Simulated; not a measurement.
# ZnCl3: candidate structures, part 3 of 4

Aim: relax 2 candidate structures of ZnCl3 by the same steps and rank them by energy.

DFT PBE, scalar-relativistic, plane waves, PAW.

## 8. Relaxing cell and atoms (candidate B)

The input, input.yaml:

```yaml
crystal:
  lattice:
    - [5.1462022794, 0.0, 0.0]
    - [0.0, 5.1462022794, 0.0]
    - [0.0, 0.0, 5.1462022794]
  atoms:
    - { symbol: Zn, position: [0.0, 0.0, 0.0] }
    - { symbol: Cl, position: [0.5, 0.0, 0.0] }
    - { symbol: Cl, position: [0.0, 0.5, 0.0] }
    - { symbol: Cl, position: [0.0, 0.0, 0.5] }
basis:
  ecutwfc: 420
kpoints:
  mp_grid: { grid: [10, 10, 10] }
hamiltonian:
  xc: pbe
scf:
  occupations: { method: gaussian, width: 0.1 }
output:
  forces: true
  stress: true
  eigenvalues: true
relax:
  adjacent_minimum: "off"
  f_tol: 0.01
  max_steps: 80
  cell: { stress_tol: 0.05 }
```

Started as:

```sh
> dft run input.yaml --threads 1 --pin off --max-ram 2560MiB --backend cpu --events-out ev --progress --plain --runs-dir out
```

The log of the run:

```text
Warning: RAYON_NUM_THREADS=1 ignored (pool sized by the plan → 1); use --threads N
Engine: dft, aarch64-unknown-linux-gnu
Pseudopotentials: kind: paw
Pseudopotential: Zn, paw, valence charge 12, recommended cutoff 420 eV (normal), Zn.paw
Pseudopotential: Cl, paw, valence charge 7, recommended cutoff 420 eV (normal), Cl.paw
Functional definition: PBE
  parameter kappa = 0.804
  parameter beta = 0.06672455060314922
  exchange = pbe_x(kappa = kappa, mu = beta*pi^2/3)
  correlation = pbe_c(beta = beta)
Crystal: 4 atoms, lattice volume = 136.289 Å³
Basis set: ecut = 420 eV, 2601 PW (Γ), exchange–correlation on 72×72×72 points (8 copies of the dense FFT grid, shifted against one another)
Bands: 21, of which v1, the nominal top of the filled ones, is band 17 counted from 1 (16 counted from 0)
Symmetry: 48 space group operations
Space group: Pm-3m (ITA 221), of the structure as read, at distance tolerance 5.1e-5 Å
k-points: 56 of 1000
Non-local potential: Zn, projectors of the file, l = 0: 2, l = 1: 2, l = 2: 3, l = 3: 1
Non-local potential: Cl, projectors of the file, l = 0: 2, l = 1: 2, l = 2: 2
PAW form: soft (Blöchl's): semilocal exchange-correlation on the pseudo side does not see the compensation charge
PAW one-centre angular grid: Zn, 590 points (default); XC on 64 Gauss nodes
PAW one-centre angular grid: Cl, 110 points (default); XC on 64 Gauss nodes
Initial density: superposition of atomic densities (neutral atoms: chi_scale 0, normalization atom), corrected by the library's trained network
Initial wavefunctions: pseudopotential atomic-orbital guess
Functional: x = pbe(κ = 0.804, μ = 0.2195149727645171), c = pbe(β = 0.06672455060314922)
SCF iter   1: F=—  HF=-6559.175794 eV  |F-HF|=—  |Δ(HF+E_count)|=         —  Δρ=4.05e-3  dr2=2.14e-2  ethr=1.77e-3  ⟨swp⟩=7.6  Hψ=6194  notcnv=0
preconditioner: auto → LDOS  [metal: Δε(μ)=0.005 eV  Ē_g=11.089 eV  σ=0.100 eV  W_gap=0.03  n_scr=26 (ndim 8)  ℏωp=18.3 eV  f_vac=0.262  D(μ)=6.70/eV (n_scr^D=56)  β→1.0]
SCF iter   2: F=—  HF=-6559.174257 eV  |F-HF|=—  |Δ(HF+E_count)|=   1.54e-3  Δρ=2.41e-3  dr2=5.12e-3  ethr=6.49e-5  ⟨swp⟩=2.1  Hψ=2653  notcnv=0
SCF iter   3: F=—  HF=-6559.172256 eV  |F-HF|=—  |Δ(HF+E_count)|=   2.00e-3  Δρ=1.44e-3  dr2=1.50e-3  ethr=1.55e-5  ⟨swp⟩=2.0  Hψ=1891  notcnv=0
SCF iter   4: F=—  HF=-6559.171366 eV  |F-HF|=—  |Δ(HF+E_count)|=   8.90e-4  Δρ=4.45e-4  dr2=1.55e-4  ethr=4.55e-6  ⟨swp⟩=2.0  Hψ=2000  notcnv=0
SCF iter   5: F=—  HF=-6559.171287 eV  |F-HF|=—  |Δ(HF+E_count)|=   7.90e-5  Δρ=7.20e-5  dr2=3.37e-6  ethr=4.70e-7  ⟨swp⟩=2.0  Hψ=1673  notcnv=0
SCF iter   6: F=—  HF=-6559.171273 eV  |F-HF|=—  |Δ(HF+E_count)|=   1.39e-5  Δρ=5.58e-6  dr2=2.87e-8  ethr=3.03e-10  ⟨swp⟩=5.0  Hψ=6568  notcnv=0
SCF iter   7: F=-6559.171273 eV  HF=-6559.171273 eV  |F-HF|=2.36e-10  |Δ(HF+E_count)|=   1.10e-8  Δρ=1.18e-6  dr2=1.31e-9  ethr=8.70e-11  ⟨swp⟩=2.0  Hψ=4279  notcnv=0
SCF 1 converged in 7 iterations: F = -6559.171273 eV  dr2 = 1.31e-9
relax step   1: F+E_penalty+E_count = -6559.17127344 eV  Δ(F+E_penalty+E_count) = +0.000e0 eV  max|allowed force component| = 3.073e-30 eV/Å  Δτ_max = 0.0000 Å  P = -3.487 GPa  Ω = 136.289 Å³  (7 SCF iters, dr2 threshold 1.00e-7 eV, accepted)
Crystal: 4 atoms, lattice volume = 121.990 Å³
Basis set: ecut = 420 eV, 2373 PW (Γ), exchange–correlation on 72×72×72 points (8 copies of the dense FFT grid, shifted against one another)
Initial density: handed on by an earlier stage of this run
Initial wavefunctions: those handed on with the density
iter 1 solved again at ethr=1.34e-4 eV; its pass at ethr=3.10e-3 eV (dr2=4.41e-2 eV) is discarded
SCF iter   1: F=—  HF=-6559.421014 eV  |F-HF|=—  |Δ(HF+E_count)|=         —  Δρ=4.81e-3  dr2=4.37e-2  ethr=1.34e-4  ⟨swp⟩=1.0  Hψ=6694  notcnv=0
preconditioner: auto → LDOS  [metal: Δε(μ)=0.009 eV  Ē_g=11.534 eV  σ=0.100 eV  W_gap=0.05  n_scr=18 (ndim 8)  ℏωp=19.3 eV  f_vac=0.230  D(μ)=5.99/eV (n_scr^D=56)  β→1.0]
SCF iter   2: F=—  HF=-6559.406963 eV  |F-HF|=—  |Δ(HF+E_count)|=   1.41e-2  Δρ=3.72e-3  dr2=1.10e-2  ethr=1.32e-4  ⟨swp⟩=2.2  Hψ=2226  notcnv=0
SCF iter   3: F=—  HF=-6559.404581 eV  |F-HF|=—  |Δ(HF+E_count)|=   2.38e-3  Δρ=1.53e-3  dr2=1.85e-3  ethr=3.34e-5  ⟨swp⟩=2.0  Hψ=2621  notcnv=0
SCF iter   4: F=—  HF=-6559.403589 eV  |F-HF|=—  |Δ(HF+E_count)|=   9.92e-4  Δρ=2.86e-4  dr2=9.01e-5  ethr=5.61e-6  ⟨swp⟩=2.0  Hψ=1621  notcnv=0
SCF iter   5: F=—  HF=-6559.403527 eV  |F-HF|=—  |Δ(HF+E_count)|=   6.20e-5  Δρ=7.22e-5  dr2=4.68e-6  ethr=2.73e-7  ⟨swp⟩=2.4  Hψ=2079  notcnv=0
SCF iter   6: F=—  HF=-6559.403527 eV  |F-HF|=—  |Δ(HF+E_count)|=   2.42e-8  Δρ=3.21e-5  dr2=1.03e-6  ethr=1.42e-8  ⟨swp⟩=2.0  Hψ=2060  notcnv=0
SCF iter   7: F=-6559.403527 eV  HF=-6559.403527 eV  |F-HF|=2.71e-9  |Δ(HF+E_count)|=   1.26e-7  Δρ=2.66e-6  dr2=7.90e-9  ethr=1.21e-9  ⟨swp⟩=5.9  Hψ=5107  notcnv=0
SCF 2 converged in 7 iterations: F = -6559.403527 eV  dr2 = 7.90e-9
relax step   2: F+E_penalty+E_count = -6559.40352702 eV  Δ(F+E_penalty+E_count) = -2.323e-1 eV  max|allowed force component| = 3.049e-30 eV/Å  Δτ_max = 0.0000 Å  P = -1.446 GPa  Ω = 121.990 Å³  energy of the carried Pulay correction = +1.853e-3 eV  (7 SCF iters, dr2 threshold 4.00e-7 eV, accepted)
Crystal: 4 atoms, lattice volume = 113.565 Å³
Basis set: ecut = 420 eV, 2205 PW (Γ), exchange–correlation on 72×72×72 points (8 copies of the dense FFT grid, shifted against one another)
iter 1 solved again at ethr=4.22e-5 eV; its pass at ethr=3.10e-3 eV (dr2=1.39e-2 eV) is discarded
SCF iter   1: F=—  HF=-6559.435695 eV  |F-HF|=—  |Δ(HF+E_count)|=         —  Δρ=2.70e-3  dr2=1.38e-2  ethr=4.22e-5  ⟨swp⟩=1.0  Hψ=6895  notcnv=0
preconditioner: auto → LDOS  [metal: Δε(μ)=0.001 eV  Ē_g=11.874 eV  σ=0.100 eV  W_gap=0.01  n_scr=18 (ndim 8)  ℏωp=20.0 eV  f_vac=0.217  D(μ)=6.30/eV (n_scr^D=56)  β→1.0]
SCF iter   2: F=—  HF=-6559.431015 eV  |F-HF|=—  |Δ(HF+E_count)|=   4.68e-3  Δρ=1.20e-3  dr2=7.78e-4  ethr=4.19e-5  ⟨swp⟩=2.1  Hψ=2101  notcnv=0
SCF iter   3: F=—  HF=-6559.431392 eV  |F-HF|=—  |Δ(HF+E_count)|=   3.77e-4  Δρ=4.29e-4  dr2=2.13e-4  ethr=2.36e-6  ⟨swp⟩=2.0  Hψ=2703  notcnv=0
SCF iter   4: F=—  HF=-6559.431329 eV  |F-HF|=—  |Δ(HF+E_count)|=   6.33e-5  Δρ=2.81e-4  dr2=5.57e-5  ethr=6.47e-7  ⟨swp⟩=2.9  Hψ=2346  notcnv=0
SCF iter   5: F=—  HF=-6559.431316 eV  |F-HF|=—  |Δ(HF+E_count)|=   1.27e-5  Δρ=3.80e-5  dr2=1.61e-6  ethr=1.69e-7  ⟨swp⟩=2.0  Hψ=1669  notcnv=0
SCF iter   6: F=—  HF=-6559.431318 eV  |F-HF|=—  |Δ(HF+E_count)|=   1.65e-6  Δρ=5.14e-5  dr2=2.12e-6  ethr=1.21e-9  ⟨swp⟩=7.2  Hψ=6012  notcnv=0
SCF iter   7: F=-6559.431317 eV  HF=-6559.431317 eV  |F-HF|=2.63e-9  |Δ(HF+E_count)|=   5.63e-7  Δρ=5.41e-6  dr2=2.57e-8  ethr=1.21e-9  ⟨swp⟩=3.2  Hψ=4650  notcnv=0
SCF 3 converged in 7 iterations: F = -6559.431317 eV  dr2 = 2.57e-8
relax step   3: F+E_penalty+E_count = -6559.43131701 eV  Δ(F+E_penalty+E_count) = -2.779e-2 eV  max|allowed force component| = 1.619e-30 eV/Å  Δτ_max = 0.0000 Å  P = +0.566 GPa  Ω = 113.565 Å³  energy of the carried Pulay correction = +3.044e-3 eV  (7 SCF iters, dr2 threshold 4.00e-7 eV, accepted)
Crystal: 4 atoms, lattice volume = 115.650 Å³
Basis set: ecut = 420 eV, 2301 PW (Γ), exchange–correlation on 72×72×72 points (8 copies of the dense FFT grid, shifted against one another)
iter 1 solved again at ethr=2.22e-6 eV; its pass at ethr=3.10e-3 eV (dr2=7.33e-4 eV) is discarded
SCF iter   1: F=—  HF=-6559.434837 eV  |F-HF|=—  |Δ(HF+E_count)|=         —  Δρ=6.01e-4  dr2=7.47e-4  ethr=2.22e-6  ⟨swp⟩=2.0  Hψ=6793  notcnv=0
preconditioner: auto → LDOS  [metal: Δε(μ)=0.012 eV  Ē_g=11.843 eV  σ=0.100 eV  W_gap=0.07  n_scr=18 (ndim 8)  ℏωp=19.8 eV  f_vac=0.226  D(μ)=6.68/eV (n_scr^D=80)  β→1.0]
SCF iter   2: F=—  HF=-6559.434599 eV  |F-HF|=—  |Δ(HF+E_count)|=   2.38e-4  Δρ=3.04e-4  dr2=5.56e-5  ethr=2.22e-6  ⟨swp⟩=2.9  Hψ=2090  notcnv=0
SCF iter   3: F=—  HF=-6559.434587 eV  |F-HF|=—  |Δ(HF+E_count)|=   1.26e-5  Δρ=8.67e-5  dr2=8.97e-6  ethr=1.68e-7  ⟨swp⟩=2.0  Hψ=1947  notcnv=0
SCF iter   4: F=—  HF=-6559.434585 eV  |F-HF|=—  |Δ(HF+E_count)|=   1.71e-6  Δρ=1.04e-4  dr2=7.98e-6  ethr=2.72e-8  ⟨swp⟩=2.2  Hψ=2021  notcnv=0
SCF iter   5: F=—  HF=-6559.434583 eV  |F-HF|=—  |Δ(HF+E_count)|=   2.17e-6  Δρ=4.48e-5  dr2=1.63e-6  ethr=2.42e-8  ⟨swp⟩=2.0  Hψ=1464  notcnv=0
SCF iter   6: F=-6559.434582 eV  HF=-6559.434583 eV  |F-HF|=3.09e-7  |Δ(HF+E_count)|=   1.97e-7  Δρ=1.76e-5  dr2=2.48e-7  ethr=1.21e-9  ⟨swp⟩=5.3  Hψ=5100  notcnv=0
SCF 4 converged in 6 iterations: F = -6559.434582 eV  dr2 = 2.48e-7
relax step   4: F+E_penalty+E_count = -6559.43458220 eV  Δ(F+E_penalty+E_count) = -3.265e-3 eV  max|allowed force component| = 1.198e-30 eV/Å  Δτ_max = 0.0000 Å  P = -0.009 GPa  Ω = 115.650 Å³  energy of the carried Pulay correction = +2.742e-3 eV  (6 SCF iters, dr2 threshold 4.00e-7 eV, accepted)
Initial wavefunctions: pseudopotential atomic-orbital guess (no wavefunctions were taken with the density)
iter 1 solved again at ethr=6.38e-7 eV; its pass at ethr=3.10e-3 eV (dr2=2.11e-4 eV) is discarded
SCF iter   1: F=—  HF=-6559.432124 eV  |F-HF|=—  |Δ(HF+E_count)|=         —  Δρ=1.65e-4  dr2=1.10e-5  ethr=6.38e-7  ⟨swp⟩=2.8  Hψ=8919  notcnv=0
preconditioner: auto → LDOS  [metal: Δε(μ)=0.003 eV  Ē_g=11.762 eV  σ=0.100 eV  W_gap=0.02  n_scr=18 (ndim 8)  ℏωp=19.8 eV  f_vac=0.226  D(μ)=6.62/eV (n_scr^D=80)  β→1.0]
SCF iter   2: F=—  HF=-6559.432208 eV  |F-HF|=—  |Δ(HF+E_count)|=   8.44e-5  Δρ=5.26e-4  dr2=2.12e-4  ethr=3.32e-8  ⟨swp⟩=3.3  Hψ=2437  notcnv=0
SCF iter   3: F=—  HF=-6559.432130 eV  |F-HF|=—  |Δ(HF+E_count)|=   7.82e-5  Δρ=2.19e-4  dr2=4.78e-5  ethr=3.32e-8  ⟨swp⟩=2.1  Hψ=1937  notcnv=0
SCF iter   4: F=—  HF=-6559.432089 eV  |F-HF|=—  |Δ(HF+E_count)|=   4.13e-5  Δρ=1.47e-4  dr2=1.47e-5  ethr=3.32e-8  ⟨swp⟩=2.5  Hψ=2097  notcnv=0
SCF iter   5: F=—  HF=-6559.432085 eV  |F-HF|=—  |Δ(HF+E_count)|=   3.97e-6  Δρ=5.93e-6  dr2=2.53e-8  ethr=3.32e-8  ⟨swp⟩=2.0  Hψ=1692  notcnv=0
SCF iter   6: F=—  HF=-6559.432092 eV  |F-HF|=—  |Δ(HF+E_count)|=   6.94e-6  Δρ=1.53e-6  dr2=1.80e-9  ethr=7.68e-11  ⟨swp⟩=2.1  Hψ=2056  notcnv=0
SCF iter   7: F=—  HF=-6559.432092 eV  |F-HF|=—  |Δ(HF+E_count)|=  8.97e-10  Δρ=2.16e-7  dr2=5.06e-11  ethr=5.46e-12  ⟨swp⟩=2.0  Hψ=1935  notcnv=0
SCF iter   8: F=-6559.432092 eV  HF=-6559.432092 eV  |F-HF|=2.73e-12  |Δ(HF+E_count)|=  1.36e-10  Δρ=5.37e-8  dr2=2.96e-12  ethr=1.00e-12  ⟨swp⟩=4.0  Hψ=4191  notcnv=0
SCF 5 converged in 8 iterations: F = -6559.432092 eV  dr2 = 2.96e-12
relax step   5: F+E_penalty+E_count = -6559.43209197 eV  Δ(F+E_penalty+E_count) = +2.490e-3 eV  max|allowed force component| = 1.216e-30 eV/Å  Δτ_max = 0.0000 Å  P = -0.015 GPa  Ω = 115.650 Å³  stress off target by 1.45e-2 GPa  SCF on the basis re-selected at this cell (its energy is not comparable with the rows above)  (8 SCF iters)
basis re-selected at this cell: Δ(F+E_penalty+E_count) = +2.490e-3 eV, ΔP = -0.006 GPa vs the last step (what re-selecting the basis moved, of the pressure what is left beyond the Pulay correction that the steps carried, after the strain that the cell walked since its last selection, with what the two solves' SCF thresholds leave and, on support functions, any second-order correction that the steps lacked; it is no measure of the basis error at this ecutwfc). This SCF's stress stands 1.45e-2 GPa from its target on what of the cell is left free (relax.cell.stress_tol is 5.00e-2 GPa) and its largest allowed force component is 1.22e-30 eV/Å (relax.f_tol is 1.00e-2 eV/Å): within both
SCF converged after 8 iterations
Free energy (F): -6559.432092 eV
Harris-Foulkes:  -6559.432092 eV  (|F-HF|=2.73e-12)
Internal energy: -6559.398995 eV  (E = F + TS)
E sigma→0 (E₀):  -6559.415543 eV
Entropy (-TS):   -0.033097 eV (-8.274 meV/atom)
Fermi energy:    0.037354 eV
--- Per-component energies (eV) ---
  E_band       = -154.915308
  E_kinetic    = 609.834305
  E_local      = -3467.885656  (includes V_loc(G=0)·N_el)
  E_nonlocal   = 704.526452
  E_hartree    = 1402.964088
  E_xc         = -454.118867
  E_vxc        = -412.203314  (∫ρ·V_xc dr)
  E_paw        = -3810.058107  (= ΣΔE_a)
  E_vpaw       = -395.115171  (= ΣTr[D̂ρ^β])
  E_aug_tail   = -0.000086  (compensation charges beyond the density's cutoff)
  E_ewald      = -1544.661122
  E_smearing   = -0.033097  (= −TS)
  E_closure    = -0.000000  (closes the sum)
  Σ components = -6559.432092   (vs F -6559.432092, Δ=0.00e0)
--- Forces (eV/Å), atoms counted from 1 ---
  atom   1  Zn     0.00000000    -0.00000000     0.00000000
  atom   2  Cl     0.00000000     0.00000000    -0.00000000
  atom   3  Cl     0.00000000     0.00000000     0.00000000
  atom   4  Cl     0.00000000     0.00000000    -0.00000000
  max |Σ_I F_I| component: 1.25e-30 eV/Å
--- Stress (GPa, compression-positive) ---
       -0.014508      -0.000000      -0.000000
       -0.000000      -0.014508      -0.000000
       -0.000000      -0.000000      -0.014508
  P = ⅓ Tr σ = -0.0145 GPa (-0.145 kbar)
--- Band table (eV; the first three rows and the last of 56) ---
  k-point 0: bands = ["-13.9411", "-12.9453", "-12.9453", "-5.0006", "-5.0006", "-5.0006", "-4.8329", "-4.8329", "-3.1883", "-3.1883", "-3.1883", "-0.5089", "-0.5089", "-0.5089", "-0.3073", "-0.3073", "-0.3073", "1.8580", "6.9236", "9.8082", "9.8082"]
  k-point 1: bands = ["-13.9200", "-12.9626", "-12.9446", "-5.0058", "-5.0058", "-5.0005", "-4.9349", "-4.8329", "-3.1662", "-3.1662", "-3.0994", "-0.5247", "-0.5220", "-0.5220", "-0.4388", "-0.3234", "-0.3234", "2.1100", "7.0334", "9.8401", "9.8819"]
  k-point 2: bands = ["-13.8603", "-13.0128", "-12.9427", "-5.1627", "-5.0194", "-5.0194", "-5.0003", "-4.8327", "-3.1067", "-3.1067", "-2.8993", "-0.7224", "-0.5694", "-0.5694", "-0.5657", "-0.3541", "-0.3541", "2.7438", "7.3443", "9.9291", "9.9745"]
  k-point 55: bands = ["-13.1818", "-13.1818", "-13.1818", "-5.6707", "-5.6076", "-5.6076", "-5.1246", "-5.1246", "-5.1246", "-1.7098", "-1.7098", "-1.7098", "0.0504", "0.0504", "0.2499", "0.2499", "0.2499", "6.9813", "6.9813", "6.9813", "7.8603"]
--- Relaxed structure (4 steps of the walk, 4 accepted, 1 SCFs on fresh bases) ---
  F+E_penalty+E_count = -6559.43209197 eV   max|allowed force component| = 1.216e-30 eV/Å   (the final SCF, on the basis selected at the relaxed cell)
  cell:  # Å, volume = 115.6498 Å³
    - [4.872085541246305, 6.429797366417802e-34, 1.4765462906968809e-33]
    - [6.429797366417802e-34, 4.872085541246305, 1.2839532962581572e-34]
    - [-6.419766481290785e-35, 3.851859888774472e-34, 4.872085541246305]
  atoms:
    - { symbol: Zn, position: [9.440004246451765e-48, -4.697842488844541e-48, 1.0636624503044249e-48] }
    - { symbol: Cl, position: [0.5, 6.639147539869014e-48, 1.0904880017176158e-48] }
    - { symbol: Cl, position: [9.429513897205266e-48, 0.5, 3.8995637120245134e-48] }
    - { symbol: Cl, position: [-1.9810532031203354e-47, -2.213049179956338e-48, 0.5] }
```

It took 61 s on 1 thread of Arm Neoverse V1, shared host; peak memory 0.44 GiB.

Relaxation path:

```
step  energy from step 1 (eV/cell)  largest force component (eV/Å)  pressure (GPa)  volume (Å³)
   1                        0.0000                          0.0000           -3.49       136.29
   2                       -0.2323                          0.0000           -1.45       121.99
   3                       -0.2600                          0.0000            0.57       113.56
   4                       -0.2633                          0.0000           -0.01       115.65
   5                       -0.2608                          0.0000           -0.01       115.65
```

Step 1 is the start. Step 5 repeats the geometry before it on a plane-wave basis chosen anew for that cell, so its energy need not be comparable with the rows above.

|  | before | after | change |
| --- | --- | --- | --- |
| a (Å) | 5.146 | 4.872 | -5.3 % |
| b (Å) | 5.146 | 4.872 | -5.3 % |
| c (Å) | 5.146 | 4.872 | -5.3 % |
| volume (Å³/atom) | 34.07 | 28.91 | -15.1 % |
| shortest distance (Å) | 2.573 | 2.436 | -5.3 % |
| space group (0.01 Å) | Pm-3m | Pm-3m | same |

Forces and stress were held to the start's 48 operations: a distortion of lower symmetry was not tested.

## 9. Second relaxation (candidate B)

input.yaml: that of step 8 with these lines changed.

```diff
@@ -2,5 +2,5 @@
   lattice:
-    - [5.1462022794, 0.0, 0.0]
-    - [0.0, 5.1462022794, 0.0]
-    - [0.0, 0.0, 5.1462022794]
+    - [4.8720855412, 0.0, 0.0]
+    - [0.0, 4.8720855412, 0.0]
+    - [0.0, 0.0, 4.8720855412]
   atoms:
@@ -22,2 +22,6 @@
   eigenvalues: true
+  write_density: true
+  write_potential: true
+  elf: true
+  volumetric_format: npy
 relax:
```

Started as:

```sh
> dft run input.yaml --threads 1 --pin off --max-ram 2560MiB --backend cpu --events-out ev --progress --plain --runs-dir out
```

The log of the run, shortened:

```text
Warning: RAYON_NUM_THREADS=1 ignored (pool sized by the plan → 1); use --threads N
[...]
Pseudopotentials: kind: paw
Pseudopotential: Zn, paw, valence charge 12, recommended cutoff 420 eV (normal), Zn.paw
Pseudopotential: Cl, paw, valence charge 7, recommended cutoff 420 eV (normal), Cl.paw
Functional definition: PBE
[...]
Crystal: 4 atoms, lattice volume = 115.650 Å³
Basis set: ecut = 420 eV, 2301 PW (Γ), exchange–correlation on 72×72×72 points (8 copies of the dense FFT grid, shifted against one another)
[...]
WARN: The input density's exchange-correlation potential varies sharply where the density is thin. Do not read a vacuum level from v_tot or v_xc, or from such a field of the output density. On a cell that repeats whose density bears no net charge and no dipole along the vacuum's axis use [...]
        0.000000       0.000000      -0.014504
  P = ⅓ Tr σ = -0.0145 GPa (-0.145 kbar)
--- Band table (eV; the first three rows and the last of 56) ---
[... band rows left out ...]
[...]
--- Relaxed structure (1 steps of the walk, 1 accepted, 1 SCFs on fresh bases) ---
  F+E_penalty+E_count = -6559.43209197 eV   max|allowed force component| = 3.057e-30 eV/Å   (the final SCF, on the basis selected at the relaxed cell)
  cell:  # Å, volume = 115.6498 Å³
    - [4.8720855412, 0.0, 0.0]
    - [0.0, 4.8720855412, 0.0]
    - [0.0, 0.0, 4.8720855412]
  atoms:
    - { symbol: Zn, position: [0.0, 0.0, 0.0] }
    - { symbol: Cl, position: [0.5, 0.0, 0.0] }
    - { symbol: Cl, position: [0.0, 0.5, 0.0] }
    - { symbol: Cl, position: [0.0, 0.0, 0.5] }
```

It took 25 s on 1 thread of Arm Neoverse V1, shared host; peak memory 0.43 GiB.

Relaxation path:

| step | E - E(step 1) (eV/cell) | largest force component (eV/Å) | pressure (GPa) | volume (Å³) |
| --- | --- | --- | --- | --- |
| 1 | 0.0000 | 0.0000 | -0.01 | 115.65 |
| 2 | 0.0000 | 0.0000 | -0.01 | 115.65 |

Step 1 is the start. Step 2 repeats the geometry before it on a plane-wave basis chosen anew for that cell, so its energy need not be comparable with the rows above.

|  | before | after | change |
| --- | --- | --- | --- |
| a (Å) | 4.872 | 4.872 | 0.0 % |
| b (Å) | 4.872 | 4.872 | 0.0 % |
| c (Å) | 4.872 | 4.872 | 0.0 % |
| volume (Å³/atom) | 28.91 | 28.91 | 0.0 % |
| shortest distance (Å) | 2.436 | 2.436 | 0.0 % |
| space group (0.01 Å) | Pm-3m | Pm-3m | same |

The run keeps the 48 symmetry operations of the start, so it could not have lowered the symmetry.

Density in a lattice plane of the grid's cell (edges 4.87 and 4.87 Å, at 0.000 of the third edge), which holds Zn and Cl.

Ten even steps from ' ' (-0.08 e/Å³) to '@' (46.28 e/Å³):
```
++--..                                      ..--
..                                              
                                                
                                                
                                                
                                                
                                                
                                                
                                                
                                                
                                                
                                                
                                                
                                                
                                                
                                                
                                                
..                                              
++--..                                      ..--
@@**..                                      ..**
```
Columns run along the first of these edges and rows up along the second, over one cell in 24 and 20 even steps from the bottom left corner. Atoms in the plane (fractional): Zn at (0.00, 0.00), Cl at (0.50, 0.00), Cl at (0.00, 0.50).

ELF in the same plane.

Ten even steps from '0' (0.00) to '9' (0.88):
```
000111479986568997411100
000111379999899997311100
111111258999999985211111
111111135899999853111111
443321012578887521012334
887753100134543100135778
999986310001110001368999
889998630000000003689998
468999852000000025899986
248999863000000036899984
468999852000000025899986
889998630000000003689998
999986310001110001368999
887753100134543100135778
443321012578887521012334
111111135899999853111111
111111258999999985211111
000111379999899997311100
000111479986568997411100
000011489974247998411000
```
Columns run along the first of these edges and rows up along the second, over one cell in 24 and 20 even steps from the bottom left corner. Atoms in the plane (fractional): Zn at (0.00, 0.00), Cl at (0.50, 0.00), Cl at (0.00, 0.50).

Both are smooth fields of the valence electrons: close to the nuclei they are not physical.

Maxima of ELF outside the ion cores: 0.88 in the shell around Cl, 0.8 Å from Cl.

(Continued in part 4 of 4.)
